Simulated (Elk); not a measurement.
A run of Elk 11.2.3 (patched build):

elk.in

```
tasks
  0
  33
  43
  53

xctype
  20

rgkmax
  8.0

gmaxvr
  14.0

lmaxapw
  9

lmaxo
  8

nrmtscf
  1.5

nempty
  8

epspot
  1e-06

epsengy
  1e-05

maxscl
  120

stype
  3

swidth
  0.001837466

tforce
  .true.

plot3d
  0 0 0
  1 0 0
  0 1 0
  0 0 1
  12 12 161

tshift
  .false.

sppath
  './'

avec
  6.26999334952 0.00000000000 0.00000000000
  -3.13499667471 5.42997352232 0.00000000000
  0.00000000000 0.00000000000 85.02212073667

atoms
  2
  'Se.in'
  4
  0.3333333300 0.6666666600 0.1666971585   0.000 0.000 0.000
  0.3333333300 0.6666666600 0.4630541739   0.000 0.000 0.000
  0.3333333300 0.6666666600 0.5369458261   0.000 0.000 0.000
  0.3333333300 0.6666666600 0.8333028415   0.000 0.000 0.000
  'W.in'
  1
  0.0000000000 0.0000000000 0.5000000000   0.000 0.000 0.000

ngridk
  6 6 1
```

File Se.in:

```
 'Se'                                       : spsymb
 'selenium'                                 : spname
  -34.0000                                  : spzn
   143935.2749                              : spmass
  0.342997E-06    2.0700    37.1314    500    : rminsp, rmt, rmaxsp, nrmt
  12                                        : nstsp
   1   0   1   2.00000  T                   : nsp, lsp, ksp, occsp, spcore
   2   0   1   2.00000  T
   2   1   1   2.00000  T
   2   1   2   4.00000  T
   3   0   1   2.00000  T
   3   1   1   2.00000  T
   3   1   2   4.00000  T
   3   2   2   4.00000  F
   3   2   3   6.00000  F
   4   0   1   2.00000  F
   4   1   1   2.00000  F
   4   1   2   2.00000  F
   1                                        : apword
    0.1500   0  F                           : apwe0, apwdm, apwve
   0                                        : nlx
   5                                        : nlorb
   0   2                                    : lorbl, lorbord
    0.1500   0  F                           : lorbe0, lorbdm, lorbve
    0.1500   1  F
   1   2                                    : lorbl, lorbord
    0.1500   0  F                           : lorbe0, lorbdm, lorbve
    0.1500   1  F
   2   2                                    : lorbl, lorbord
    0.1500   0  F                           : lorbe0, lorbdm, lorbve
    0.1500   1  F
   2   2                                    : lorbl, lorbord
    0.1500   0  F                           : lorbe0, lorbdm, lorbve
   -1.9444   0  T
   0   2                                    : lorbl, lorbord
    0.1500   0  F                           : lorbe0, lorbdm, lorbve
   -0.6402   0  T
```

File W.in:

```
 'W'                                        : spsymb
 'tungsten'                                 : spname
  -74.0000                                  : spzn
   335119.8193                              : spmass
  0.232495E-06    2.4100    42.8814    700    : rminsp, rmt, rmaxsp, nrmt
  22                                        : nstsp
   1   0   1   2.00000  T                   : nsp, lsp, ksp, occsp, spcore
   2   0   1   2.00000  T
   2   1   1   2.00000  T
   2   1   2   4.00000  T
   3   0   1   2.00000  T
   3   1   1   2.00000  T
   3   1   2   4.00000  T
   3   2   2   4.00000  T
   3   2   3   6.00000  T
   4   0   1   2.00000  T
   4   1   1   2.00000  T
   4   1   2   4.00000  T
   4   2   2   4.00000  T
   4   2   3   6.00000  T
   4   3   3   6.00000  F
   4   3   4   8.00000  F
   5   0   1   2.00000  F
   5   1   1   2.00000  F
   5   1   2   4.00000  F
   5   2   2   3.00000  F
   5   2   3   1.00000  F
   6   0   1   2.00000  F
   1                                        : apword
    0.1500   0  F                           : apwe0, apwdm, apwve
   0                                        : nlx
   8                                        : nlorb
   0   2                                    : lorbl, lorbord
    0.1500   0  F                           : lorbe0, lorbdm, lorbve
    0.1500   1  F
   1   2                                    : lorbl, lorbord
    0.1500   0  F                           : lorbe0, lorbdm, lorbve
    0.1500   1  F
   2   2                                    : lorbl, lorbord
    0.1500   0  F                           : lorbe0, lorbdm, lorbve
    0.1500   1  F
   3   2                                    : lorbl, lorbord
    0.1500   0  F                           : lorbe0, lorbdm, lorbve
    0.1500   1  F
   3   2                                    : lorbl, lorbord
    0.1500   0  F                           : lorbe0, lorbdm, lorbve
   -1.1774   0  T
   0   2                                    : lorbl, lorbord
    0.1500   0  F                           : lorbe0, lorbdm, lorbve
   -2.8962   0  T
   1   2                                    : lorbl, lorbord
    0.1500   0  F                           : lorbe0, lorbdm, lorbve
   -1.4828   0  T
   2   2                                    : lorbl, lorbord
    0.1500   0  F                           : lorbe0, lorbdm, lorbve
   -0.1560   0  T
```

Potentials or basis: APW+lo.

Command:

```console
$ OMP_NUM_THREADS=8 elk
```

Hardware: 8 threads of Arm Neoverse V2, on a shared host.

Q: How long does it take, and how much memory?

A: It took 12 min on 8 threads of Arm Neoverse V2 (shared host), peak memory 3.2 GiB. Counts: scf iterations 21, k points 10, basis 2716.
